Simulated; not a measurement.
# CdTe: the cost of one run

Method: DFT PBE, scalar-relativistic, plane waves, PAW.

2 further runs of the same task are left out: 1 that didn't finish, 1 set aside as unsound or not needed.

### 1 The starting structure

Symmetry: P6_3mc, No. 186, hexagonal system. The conventional cell has a = 4.676 Å, b = 4.676 Å, c = 7.668 Å, α = 90.00°, β = 90.00°, γ = 120.00°. Around Cd (site symmetry 3m) lie 4 Te at 2.87 Å. Te (site symmetry 3m) has 4 Cd at 2.87 Å as nearest neighbours.

Coordinates:

```xyz
4
Lattice="4.6755 0.0000 0.0000 -2.3378 4.0491 0.0000 0.0000 0.0000 7.6680" Properties=species:S:1:pos:R:3 pbc="T T T"
Cd    0.0000    2.6994    0.0019
Cd    2.3378    1.3497    3.8359
Te    0.0000    2.6994    2.8736
Te    2.3378    1.3497    6.7076
```

It goes back to an entry of the Materials Project, which need not be the stable form.

It is the result of an earlier relaxation at this level (volume 36.29 Å³/atom; gap on the mesh: 0.61 eV).

### 2 Tight relaxation for the response runs

The response runs start from a cell at rest, found with their own mesh and filling of the bands.

The input, input.yaml:

```yaml
crystal:
  lattice:
    - [4.675545711, 0.0, 0.0]
    - [-2.3377728555, 4.0491413623, 0.0]
    - [0.0, 0.0, 7.667964556]
  atoms:
    - { symbol: Cd, position: [0.3333333333, 0.6666666667, 0.0002456701] }
    - { symbol: Cd, position: [0.6666666667, 0.3333333333, 0.5002456701] }
    - { symbol: Te, position: [0.3333333333, 0.6666666667, 0.3747543299] }
    - { symbol: Te, position: [0.6666666667, 0.3333333333, 0.8747543299] }
basis:
  ecutwfc: 420
kpoints:
  mp_grid: { grid: [9, 9, 4] }
hamiltonian:
  xc: pbe
scf:
  occupations: { method: fixed }
output:
  forces: true
  stress: true
  eigenvalues: true
relax:
  adjacent_minimum: "off"
  f_tol: 0.001
  max_steps: 60
  cell: { stress_tol: 0.01 }
```

On the command line:

```sh
$ dft run input.yaml --threads 2 --pin off --max-ram 5120MiB --backend cpu --events-out ev --progress --plain --runs-dir out
```

Q: Estimate wall time and peak memory on 2 threads of Intel Xeon at 2.70GHz, shared host.

About 27 s, with a peak of 0.53 GiB.
